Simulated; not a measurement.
# C2H6B2: reading failed and doubtful runs

Aim: try 3 inputs for C2H6B2 as typed, read how each ends, and find what has to change.

Computed with an electronic-structure code, Gaussian basis. Level: the settings change from run to run.

## 1. The geometry

The geometry comes from an earlier relaxation with PBE0-D4 in a triple-zeta def2 set; it is a stationary point, not always the lowest conformer.

SMILES `BBC=C`, 10 atoms, charge 0, spin multiplicity 1.

Atoms are counted from 1 here; the program's logs count them from 0.

Bond lengths: B1–B2 1.642 Å, B1–H5 1.201 Å, B1–H6 1.201 Å, B2–C3 1.544 Å, B2–H7 1.209 Å, C3–C4 1.338 Å, C3–H8 1.089 Å, C4–H9 1.086 Å, C4–H10 1.087 Å. Angles: B2–B1–H5 122.3°, B2–B1–H6 122.3°, H5–B1–H6 115.4°, B1–B2–C3 129.1°, B1–B2–H7 115.5°, C3–B2–H7 115.5°, B2–C3–C4 121.1°, B2–C3–H8 121.6°, C4–C3–H8 117.3°, C3–C4–H9 120.7°, C3–C4–H10 122.7°, H9–C4–H10 116.5°.

## 2. Try 1

Input file in.yaml:

```yaml
crystal:
  periodic: [true, true, true]
  atoms:
    - {symbol: B, position_ang: [-1.683277, 0.645536, -1.055312]}
    - {symbol: B, position_ang: [-0.163458, 0.357484, -0.505694]}
    - {symbol: C, position_ang: [0.290459, -0.498528, 0.696401]}
    - {symbol: C, position_ang: [1.586587, -0.626148, 1.002933]}
    - {symbol: H, position_ang: [-2.201186, -0.038172, -1.896581]}
    - {symbol: H, position_ang: [-2.329596, 1.589987, -0.689748]}
    - {symbol: H, position_ang: [0.724798, 0.890055, -1.130164]}
    - {symbol: H, position_ang: [-0.426054, -1.021683, 1.327576]}
    - {symbol: H, position_ang: [2.348610, -0.127913, 0.410757]}
    - {symbol: H, position_ang: [1.936121, -1.221818, 1.842732]}
basis:
  gaussian: {orbitals: cc-pVDZ}
hamiltonian: {xc: {name: BHLYP}, dispersion: d3bjatm}
```

Started as:

```
$ dft run in.yaml --threads 2 --pin off --events-out ev --progress --plain --max-ram 4352MiB
```

What it wrote:

```text
Error: YAML parse error: error: line 2 column 3: crystal: missing field `lattice` (a structure is typed as `lattice` and `atoms`, a molecule's as `atoms` in Å alone, or read from a run's directory, `checkpoint`)
 --> <input>:2:3
  |
1 | crystal:
2 |   periodic: [true, true, true]
  |   ^ crystal: missing field `lattice` (a structure is typed as `lattice` and `atoms`, a molecule's as `atoms` in Å alone, or read from a run's directory, `checkpoint`)
3 |   atoms:
4 |     - {symbol: B, position_ang: [-1.683277, 0.645536, -1.055312]}
  |
```

It took 0.05 s on 2 threads of Arm Neoverse V1, shared host.

What is wrong: The program refused the input. The molecule is marked periodic without a cell. Fix: set periodic to false, or give a lattice.

## 3. Try 2

Input file in.yaml:

```yaml
crystal:
  periodic: [false, false, false]
  atoms:
    - {symbol: B, position_ang: [-1.683277, 0.645536, -1.055312]}
    - {symbol: B, position_ang: [-0.163458, 0.357484, -0.505694]}
    - {symbol: C, position_ang: [0.290459, -0.498528, 0.696401]}
    - {symbol: C, position_ang: [1.586587, -0.626148, 1.002933]}
    - {symbol: H, position_ang: [-2.201186, -0.038172, -1.896581]}
    - {symbol: H, position_ang: [-2.329596, 1.589987, -0.689748]}
    - {symbol: H, position_ang: [0.724798, 0.890055, -1.130164]}
    - {symbol: H, position_ang: [-0.426054, -1.021683, 1.327576]}
    - {symbol: H, position_ang: [2.348610, -0.127913, 0.410757]}
    - {symbol: H, position_ang: [1.936121, -1.221818, 1.842732]}
basis:
  gaussian: {orbitals: def2-SVP}
hamiltonian: {xc: {name: wB97M-V}}
scf: {lower_state_search: off}
kpoints: {mp_grid: {grid: [2, 2, 2]}}
output: {forces: true}
```

Same command.

What it wrote:

```text
Error: invalid value for `basis.gaussian`: such a run doesn't read kpoints; remove what it names
```

It took 0.05 s on 2 threads of Arm Neoverse V1, shared host.

Diagnosis: The program refused the input. The input holds a key that doesn't belong there. 

## 4. Try 3

Input file in.yaml:

```yaml
crystal:
  periodic: [false, false, false]
  atoms:
    - {symbol: B, position_ang: [-1.683277, 0.645536, -1.055312]}
    - {symbol: B, position_ang: [-0.163458, 0.357484, -0.505694]}
    - {symbol: C, position_ang: [0.290459, -0.498528, 0.696401]}
    - {symbol: C, position_ang: [1.586587, -0.626148, 1.002933]}
    - {symbol: H, position_ang: [-2.201186, -0.038172, -1.896581]}
    - {symbol: H, position_ang: [-2.329596, 1.589987, -0.689748]}
    - {symbol: H, position_ang: [0.724798, 0.890055, -1.130164]}
    - {symbol: H, position_ang: [-0.426054, -1.021683, 1.327576]}
    - {symbol: H, position_ang: [2.348610, -0.127913, 0.410757]}
    - {symbol: H, position_ang: [1.936121, -1.221818, 1.842732]}
basis:
  gaussian: {orbitals: cc-pVTZ-PP, nuclear_model: gaussian}
hamiltonian: {xc: {name: revPBE0}, dispersion: d3bj}
output: {forces: true}
```

Same command.

What it wrote:

```text
Functional definition: revPBE0
  name "revPBE0"
  cite "Zhang & Yang, Phys. Rev. Lett. 80, 890 (1998) doi:10.1103/PhysRevLett.80.890"
  cite "Adamo & Barone, J. Chem. Phys. 110, 6158 (1999) doi:10.1063/1.478522"
  cite "Perdew, Burke & Ernzerhof, Phys. Rev. Lett. 77, 3865 (1996) doi:10.1103/PhysRevLett.77.3865"
  parameter a = 0.25
  parameter kappa = 1.245
  parameter beta = 0.06672455060314922
  exchange = (1 - a)*pbe_x(kappa = kappa, mu = beta*pi^2/3) + a*exact_x
  correlation = pbe_c(beta = beta)
Error: <dir> the basis set cc-pVTZ-PP has no functions for B
```

Run time: 0.05 s. Hardware: 2 threads of Arm Neoverse V1, shared host.

Diagnosis: Refused before any calculation. The basis set is misnamed or doesn't suit the job. Cure: name an orbital basis set that the library holds for every element here.

## 5. How the tries ended

```tsv
try	level	ended	cause	time
1	BHLYP/cc-pVDZ	refused	the molecule is marked periodic without a cell	0.05 s
2	wB97M-V/def2-SVP	refused	the input holds a key that doesn't belong there	0.05 s
3	revPBE0/cc-pVTZ-PP	refused	the basis set is misnamed or doesn't suit the job	0.05 s
```

In words: 3 refused. A refusal costs next to no computing time.
